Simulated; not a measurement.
# GeSe: a spread of methods and bases

How do the results and run time of GeSe respond when the settings are drawn wide?

Method: the settings change from run to run; program: unnamed code, Gaussian basis.

## (1) The geometry

An earlier PBE0-D4 in a triple-zeta def2 set relaxation fixed the geometry.

SMILES `[Ge-]#[Se+]`, 2 atoms, charge 0, spin multiplicity 1.

Atoms are counted from 1 here; the program's logs count them from 0.

Bond lengths: Ge1–Se2 2.140 Å.

## (2) B3LYP/cc-pVDZ

Set apart from the defaults: coordinates scaled by 1.05, high accuracy, the search for lower states set to light.

Input file in.yaml:

```yaml
crystal:
  periodic: [false, false, false]
  atoms:
    - {symbol: Ge, position_ang: [0.000000, -0.000000, -0.002978]}
    - {symbol: Se, position_ang: [-0.000000, 0.000000, 2.244339]}
basis:
  gaussian: {orbitals: cc-pVDZ}
hamiltonian: {xc: {name: B3LYP}}
accuracy: high
scf: {lower_state_search: light}
output: {forces: true}
```

The run is started by

```bash
$ dft run in.yaml --threads 4 --pin off --events-out ev --progress --plain --max-ram 10444MiB
```

Output:

```text
Functional definition: B3LYP
  name "B3LYP"
  cite "Stephens, Devlin, Chabalowski & Frisch, J. Phys. Chem. 98, 11623 (1994) doi:10.1021/j100096a001"
  cite "Becke, Phys. Rev. A 38, 3098 (1988) doi:10.1103/PhysRevA.38.3098"
  cite "Lee, Yang & Parr, Phys. Rev. B 37, 785 (1988) doi:10.1103/PhysRevB.37.785"
  cite "Vosko, Wilk & Nusair, Can. J. Phys. 58, 1200 (1980) doi:10.1139/p80-159"
  parameter a0 = 0.2
  parameter ax = 0.72
  parameter ac = 0.81
  exchange = (1 - a0 - ax)*slater_x + ax*b88_x + a0*exact_x
  correlation = (1 - ac)*vwn_rpa_c + ac*lyp_c
1009 factors; integrals over basis functions are off by at most 4.6e-9 eV
mean field evaluation 1: about -121867.5055 eV, gradient 2.1e1 eV
mean field evaluation 2: about -121839.0046 eV, gradient 8.3e1 eV
mean field evaluation 4: about -121869.3670 eV, gradient 1.9e0 eV
mean field evaluation 8: about -121869.4052 eV, gradient 2.7e-1 eV
mean field evaluation 16: about -121869.4055 eV, gradient 7.9e-7 eV
mean field -121869.40546454 eV, -4478.6180447721 hartree, gradient 9.0e-9 eV, S^2 0.000000; 0 other end points of the search recorded, 0 dependent functions left out
the calculation of the forces begins
reference -121869.40548984 eV, -4478.6180457017 hartree; 33, 33 occupied and 21, 21 virtual orbitals, 1009 factors
Total energy: -121869.40548984 eV, -4478.6180457017 hartree
Atom 0 at     0.000000    -0.000000    -0.002978 Å, force    -0.000000     0.000000     1.589027 eV/Å
Atom 1 at    -0.000000     0.000000     2.244339 Å, force     0.000000     0.000000    -1.589027 eV/Å
Dipole moment:     0.000000    -0.000000    -0.438239 e Å
```

Run time: 2.4 s. Hardware: 4 threads of Arm Neoverse V1, shared host.

Largest force 1.589 eV/Å, dipole 2.10 D.

## (3) CCSDT/STO-3G

Set apart from the defaults: 4 DIIS vectors, high accuracy.

Input file in.yaml:

```yaml
crystal:
  periodic: [false, false, false]
  atoms:
    - {symbol: Ge, position_ang: [0.000000, -0.000000, -0.002836]}
    - {symbol: Se, position_ang: [-0.000000, 0.000000, 2.137465]}
basis:
  gaussian: {orbitals: STO-3G}
hamiltonian: {xc: {name: HF}}
correlation: {method: ccsdt, diis_vectors: 4}
accuracy: high
```

Same command.

Output, cut to the lines that bear on the results:

```text
Functional definition: HF
  name "HF"
  cite "Fock, Z. Phys. 61, 126 (1930) doi:10.1007/BF01340294"
  parent pbe
[...]
448 factors; integrals over basis functions are off by at most 9.3e-9 eV
[...]
mean field -120418.93202805 eV, -4425.3141291471 hartree, gradient 2.7e-8 eV, S^2 0.000000; 0 other end points of the search recorded, 0 dependent functions left out
18 core orbitals not correlated: weight in the atoms' cores, before any rotation towards them, 1.000 or more for the frozen orbitals, at most 0.000 for the correlated occupied ones
reference -120418.93202805 eV, -4425.3141291471 hartree; 15, 15 occupied and 3, 3 virtual orbitals, 448 factors
second order -2.05171272 eV of doubles, -0.00000000 eV of singles
cycle   1  -1.90940094 eV  change    1.4e-1 eV  update   1.7e-1
[...]
cycle  25  -2.42703534 eV  change  -9.0e-11 eV  update   2.9e-9
Total energy: -120421.35906339 eV, -4425.4033210507 hartree
```

Run time: 0.55 s. Hardware: 4 threads of Arm Neoverse V1, shared host.

T1 0.019.

## (4) wB97X-V/6-31G

Input file in.yaml:

```yaml
crystal:
  periodic: [false, false, false]
  atoms:
    - {symbol: Ge, position_ang: [0.000000, -0.000000, -0.002836]}
    - {symbol: Se, position_ang: [-0.000000, 0.000000, 2.137465]}
basis:
  gaussian: {orbitals: 6-31G}
hamiltonian: {xc: {name: wB97X-V}}
```

The command is unchanged.

Output, cut to the lines that bear on the results:

```text
Functional definition: wB97X-V
  name "wB97X-V"
  cite "Mardirossian & Head-Gordon, Phys. Chem. Chem. Phys. 16, 9904 (2014) doi:10.1039/C3CP54374A"
  cite "Becke, J. Chem. Phys. 107, 8554 (1997) doi:10.1063/1.475007"
  cite "Vydrov & Van Voorhis, J. Chem. Phys. 133, 244103 (2010) doi:10.1063/1.3521275"
[...]
      + integral(e_c_pw_opposite_spin*poly(b97_u_opposite, cos0, cos1)) + vv10(b, c)
505 factors; integrals over basis functions are off by at most 5.6e-4 eV
117 factors; integrals over basis functions are off by at most 3.1e-5 eV
[...]
mean field -121837.38980878 eV, -4477.4414911239 hartree, gradient 1.1e-5 eV, S^2 0.000000; 0 other end points of the search recorded, 0 dependent functions left out
reference -121837.38980751 eV, -4477.4414910772 hartree; 33, 33 occupied and 25, 25 virtual orbitals, 505 factors
Total energy: -121837.38980751 eV, -4477.4414910772 hartree
```

Wall time 1.7 s (4 threads of Arm Neoverse V1, shared host).

## (5) B97M-V/aug-cc-pVDZ

Options: relativity set to none, the search for lower states set to light.

in.yaml, as its differences from that of step 4:

```diff
@@ -6,3 +6,4 @@
 basis:
-  gaussian: {orbitals: 6-31G}
-hamiltonian: {xc: {name: wB97X-V}}
+  gaussian: {orbitals: aug-cc-pVDZ}
+hamiltonian: {xc: {name: B97M-V}, pseudopotentials: {relativity: none}}
+scf: {lower_state_search: light}
```

Same command.

Output, cut to the lines that bear on the results:

```text
Functional definition: B97M-V
  name "B97M-V"
  cite "Mardirossian & Head-Gordon, J. Chem. Phys. 142, 074111 (2015) doi:10.1063/1.4907719"
  cite "Becke, J. Chem. Phys. 107, 8554 (1997) doi:10.1063/1.475007"
  cite "Vydrov & Van Voorhis, J. Chem. Phys. 133, 244103 (2010) doi:10.1063/1.3521275"
  # Of w^i u^j: cxij and so on, Table III.
[...]
  gx(w, u) = cx00 + cx01*u + cx02*u^2 + (cx10 + cx11*u)*w
  gss(w, u) = css00 + css02*u^2 + css10*w + (css32*w^3 + css42*w^4)*u^2
  gos(w, u) = cos00 + cos01*u + cos03*u^3 + cos10*w + cos32*w^3*u^2
[...]
      + integral(e_c_pw_mod_opposite_spin*gos(b97_w_opposite, b97_u_opposite)) + vv10(b, c)
872 factors; their error is unknown
[...]
mean field -121844.44730528 eV, -4477.7008493363 hartree, gradient 4.1e-5 eV, S^2 0.000000; 0 other end points of the search recorded, 0 dependent functions left out
reference -121844.44736570 eV, -4477.7008515569 hartree; 33, 33 occupied and 39, 39 virtual orbitals, 872 factors
Total energy: -121844.44736570 eV, -4477.7008515569 hartree
```

Wall time 2.5 s (4 threads of Arm Neoverse V1, shared host).

## (6) wB97/x2c-TZVPPall

This run has high accuracy.

Input file in.yaml:

```yaml
crystal:
  periodic: [false, false, false]
  atoms:
    - {symbol: Ge, position_ang: [0.000000, -0.000000, -0.002836]}
    - {symbol: Se, position_ang: [-0.000000, 0.000000, 2.137465]}
basis:
  gaussian: {orbitals: x2c-TZVPPall}
hamiltonian: {xc: {name: wB97}}
accuracy: high
output: {forces: true}
```

The command is unchanged.

Output, cut to the lines that bear on the results:

```text
Functional definition: wB97
  name "wB97"
  cite "Chai & Head-Gordon, J. Chem. Phys. 128, 084106 (2008) doi:10.1063/1.2834918"
  cite "Becke, J. Chem. Phys. 107, 8554 (1997) doi:10.1063/1.475007"
[...]
  # The coefficients of nought are those of the uniform gas.
[...]
      + integral(e_c_pw_opposite_spin*poly(b97_u_opposite, 1, cos1, cos2, cos3, cos4))
1233 factors; integrals over basis functions are off by at most 4.6e-9 eV
353 factors; integrals over basis functions are off by at most 2.0e-9 eV
[...]
mean field -123243.41301338 eV, -4529.1118908561 hartree, gradient 6.6e-8 eV, S^2 0.000000; 0 other end points of the search recorded, 0 dependent functions left out
[...]
reference -123243.41301283 eV, -4529.1118908358 hartree; 33, 33 occupied and 63, 63 virtual orbitals, 1233 factors
Total energy: -123243.41301283 eV, -4529.1118908358 hartree
Relativity: scalar
Atom 0 at     0.000000    -0.000000    -0.002836 Å, force    -0.000000    -0.000000     0.889165 eV/Å
Atom 1 at    -0.000000     0.000000     2.137465 Å, force     0.000000     0.000000    -0.889165 eV/Å
Dipole moment:    -0.000000    -0.000000    -0.470146 e Å
```

Run time: 7.5 s. Hardware: 4 threads of Arm Neoverse V1, shared host; peak memory 0.32 GiB.

Largest force 0.889 eV/Å, dipole 2.26 D.

## (7) PBE-QIDH/cc-pVTZ

This run has multiplicity 3.

in.yaml, as its differences from that of step 6:

```diff
@@ -6,5 +6,5 @@
 basis:
-  gaussian: {orbitals: x2c-TZVPPall}
-hamiltonian: {xc: {name: wB97}}
-accuracy: high
+  gaussian: {orbitals: cc-pVTZ}
+magnetization: {spin_polarized: true, initial_magnetization: 2}
+hamiltonian: {xc: {name: PBE-QIDH}}
 output: {forces: true}
```

Launched as before.

Output, cut to the lines that bear on the results:

```text
Functional definition: PBE-QIDH
  name "PBE-QIDH"
  cite "Brémond, Sancho-García, Pérez-Jiménez & Adamo, J. Chem. Phys. 141, 031101 (2014) doi:10.1063/1.4890314"
  cite "Perdew, Burke & Ernzerhof, Phys. Rev. Lett. 77, 3865 (1996) doi:10.1103/PhysRevLett.77.3865"
[...]
570 factors; integrals over basis functions are off by at most 9.6e-4 eV
[...]
mean field -121831.07555723 eV, -4477.2094466594 hartree, gradient 4.7e-6 eV, S^2 2.017330; 5 other end points of the search recorded, 0 dependent functions left out
18 core orbitals not correlated: weight in the atoms' cores, before any rotation towards them, 1.000 or more for the frozen orbitals, at most 0.000 for the correlated occupied ones
reference -121831.07556562 eV, -4477.2094469675 hartree; 16, 14 occupied and 52, 54 virtual orbitals, 570 factors
second order -10.18002341 eV of doubles, -0.00000000 eV of singles
[...]
Total energy: -121834.46890676 eV, -4477.3341499542 hartree
Atom 0 at     0.000000    -0.000000    -0.002836 Å, force    -0.000000    -0.000000    -4.468335 eV/Å
Atom 1 at    -0.000000     0.000000     2.137465 Å, force     0.000000     0.000000     4.468335 eV/Å
Dipole moment:    -0.000000     0.000000     0.097476 e Å
```

It took 9 s on 4 threads of Arm Neoverse V1, shared host.

Largest force 4.468 eV/Å, dipole 0.47 D, ⟨S²⟩ 2.017.

## (8) revPBE/def2-TZVPD

This run has charge +1, multiplicity 2, atoms shaken by 0.03 Å, D3(BJ) dispersion, the search for lower states set to full.

Input file in.yaml:

```yaml
crystal:
  periodic: [false, false, false]
  atoms:
    - {symbol: Ge, position_ang: [0.017445, -0.022195, 0.007322]}
    - {symbol: Se, position_ang: [-0.040260, 0.062251, 2.179766]}
basis:
  gaussian: {orbitals: def2-TZVPD}
total_charge: 1
magnetization: {spin_polarized: true, initial_magnetization: 1}
hamiltonian: {xc: {name: revPBE}, dispersion: d3bj}
scf: {lower_state_search: full}
output: {forces: true}
```

Launched as before.

Output, cut to the lines that bear on the results:

```text
Functional definition: revPBE
  name "revPBE"
  cite "Zhang & Yang, Phys. Rev. Lett. 80, 890 (1998) doi:10.1103/PhysRevLett.80.890"
  cite "Perdew, Burke & Ernzerhof, Phys. Rev. Lett. 77, 3865 (1996) doi:10.1103/PhysRevLett.77.3865"
[...]
796 factors; their error is unknown
[...]
mean field -121849.58838364 eV, -4477.8897804814 hartree, gradient 2.7e-6 eV, S^2 0.754100; 10 other end points of the search recorded, 0 dependent functions left out
[...]
reference -121849.58841624 eV, -4477.8897816794 hartree; 33, 32 occupied and 78, 79 virtual orbitals, 796 factors
Total energy: -121849.67485611 eV, -4477.8929582862 hartree
Atom 0 at     0.017445    -0.022195     0.007322 Å, force     0.075863    -0.111018    -2.856027 eV/Å
Atom 1 at    -0.040260     0.062251     2.179766 Å, force    -0.075863     0.111018     2.856027 eV/Å
Dipole moment:     0.008700    -0.012732    -0.327536 e Å
```

It took 10 s on 4 threads of Arm Neoverse V1, shared host.

Largest force 2.859 eV/Å, ⟨S²⟩ 0.754.

## (9) BHLYP/def2-SVPD

This run has density fitting with def2-universal-jkfit, a grid of angular degree 47, a point charge of 1.00 e beside it, D4 dispersion, the search for lower states set to light.

Input file in.yaml:

```yaml
crystal:
  periodic: [false, false, false]
  atoms:
    - {symbol: Ge, position_ang: [0.000000, -0.000000, -0.002836]}
    - {symbol: Se, position_ang: [-0.000000, 0.000000, 2.137465]}
basis:
  gaussian: {orbitals: def2-SVPD, fitting: {mean_field: def2-universal-jkfit}, final_grid: {core_spheres: 20, valence_spheres: 16, degree: 47}, point_charges: [{charge: 1.00, position_ang: [4.098, 0.129, 0.893]}]}
hamiltonian: {xc: {name: BHLYP}, dispersion: d4}
scf: {lower_state_search: light}
```

The command is unchanged.

Output:

```text
Functional definition: BHLYP
  name "BHLYP"
  cite "Becke, J. Chem. Phys. 98, 1372 (1993) doi:10.1063/1.464304"
  cite "Becke, Phys. Rev. A 38, 3098 (1988) doi:10.1103/PhysRevA.38.3098"
  cite "Lee, Yang & Parr, Phys. Rev. B 37, 785 (1988) doi:10.1103/PhysRevB.37.785"
  parameter a = 0.5
  exchange = (1 - a)*b88_x + a*exact_x
  correlation = lyp_c
532 factors; integrals over basis functions are off by at most 1.5e-1 eV
mean field evaluation 1: about -121851.6031 eV, gradient 1.9e1 eV
mean field evaluation 2: about -121847.8823 eV, gradient 4.0e1 eV
mean field evaluation 4: about -121853.0300 eV, gradient 5.5e-1 eV
mean field evaluation 8: about -121853.0323 eV, gradient 9.6e-3 eV
mean field -121853.03231674 eV, -4478.0163426883 hartree, gradient 3.8e-5 eV, S^2 0.000000; 0 other end points of the search recorded, 0 dependent functions left out
reference -121853.03244388 eV, -4478.0163473607 hartree; 33, 33 occupied and 46, 46 virtual orbitals, 532 factors
Total energy: -121853.12157882 eV, -4478.0196230092 hartree
```

Run time: 1.3 s. Hardware: 4 threads of Arm Neoverse V1, shared host.

## (10) SVWN5/ANO-RCC-VTZP

Set apart from the defaults: charge +1, multiplicity 2, restricted open-shell orbitals, a point charge of 1.00 e beside it, relativity set to none, high accuracy.

Input file in.yaml:

```yaml
crystal:
  periodic: [false, false, false]
  atoms:
    - {symbol: Ge, position_ang: [0.000000, -0.000000, -0.002836]}
    - {symbol: Se, position_ang: [-0.000000, 0.000000, 2.137465]}
basis:
  gaussian: {orbitals: ANO-RCC-VTZP, point_charges: [{charge: 1.00, position_ang: [3.233, -0.592, -0.822]}]}
total_charge: 1
magnetization: {spin_polarized: false, initial_magnetization: 1}
hamiltonian: {xc: {name: SVWN5}, pseudopotentials: {relativity: none}}
accuracy: high
output: {forces: true}
```

Same command.

Output, cut to the lines that bear on the results:

```text
Functional definition: SVWN5
  name "SVWN5"
  cite "Dirac, Proc. Camb. Phil. Soc. 26, 376 (1930) doi:10.1017/S0305004100016108"
  cite "Slater, Phys. Rev. 81, 385 (1951) doi:10.1103/PhysRev.81.385"
  cite "Vosko, Wilk & Nusair, Can. J. Phys. 58, 1200 (1980) doi:10.1139/p80-159"
[...]
1310 factors; integrals over basis functions are off by at most 4.5e-9 eV
[...]
mean field -120808.38368885 eV, -4439.6262137016 hartree, gradient 5.0e-8 eV, S^2 0.750000; 8 other end points of the search recorded, 0 dependent functions left out
[...]
reference -120808.38369345 eV, -4439.6262138706 hartree; 33, 32 occupied and 53, 54 virtual orbitals, 1310 factors
WARN: the results are in doubt because the basis set is contracted for relativity, which is off
Total energy: -120808.38369345 eV, -4439.6262138706 hartree
Atom 0 at     0.000000    -0.000000    -0.002836 Å, force    -0.518319     0.094910    -0.551295 eV/Å
Atom 1 at    -0.000000     0.000000     2.137465 Å, force    -0.148167     0.027131     0.818255 eV/Å
Dipole moment:    -0.353115    -0.016836    -0.034522 e Å
In doubt: the basis set is contracted for relativity, which is off
```

Run time: 33 s. Hardware: 4 threads of Arm Neoverse V1, shared host.

Largest force 0.832 eV/Å. The log holds a warning on this run.

## (11) The runs in one table

| level | charge | multiplicity | geometry | functions | energy (eV) | time |
| --- | --- | --- | --- | --- | --- | --- |
| B3LYP/cc-pVDZ | 0 | 1 | scaled | 54 | -121869.405 | 2.4 s |
| CCSDT/STO-3G | 0 | 1 | relaxed | 36 | -120421.359 | 0.55 s |
| wB97X-V/6-31G | 0 | 1 | relaxed | 58 | -121837.390 | 1.7 s |
| B97M-V/aug-cc-pVDZ | 0 | 1 | relaxed | 72 | -121844.447 | 2.5 s |
| wB97/x2c-TZVPPall | 0 | 1 | relaxed | 96 | -123243.413 | 7.5 s |
| PBE-QIDH/cc-pVTZ | 0 | 3 | relaxed | 86 | -121834.469 | 9 s |
| revPBE/def2-TZVPD | 1 | 2 | shaken | 111 | -121849.675 | 10 s |
| BHLYP/def2-SVPD | 0 | 1 | relaxed, point charge | 79 | -121853.122 | 1.3 s |
| SVWN5/ANO-RCC-VTZP | 1 | 2 | relaxed, point charge | 86 | -120808.384 | 33 s |

## (12) What came out

```
                                         quantity                     value
                                             runs                         9
                                         quickest      CCSDT/STO-3G, 0.55 s
                                          slowest  SVWN5/ANO-RCC-VTZP, 33 s
spread of total energies, same state and geometry                 2822.1 eV
```

**Reading.** Run time spans a factor of 59, from CCSDT/STO-3G to SVWN5/ANO-RCC-VTZP. The jobs differ in tasks and options as well as level. The totals spread over 2822 eV; they can't be compared across methods or bases. Some of these runs are scalar-relativistic and others not, which shifts the totals of all-electron atoms past neon by eV; core potentials, where a basis has them, take the core out of the total altogether. At the PBE0-D4/def2-TZVP geometry and in the same state, runs without warnings or point charges leave forces up to 0.89 eV/Å (wB97/x2c-TZVPPall), against 1.6 eV/Å where the atoms were moved.
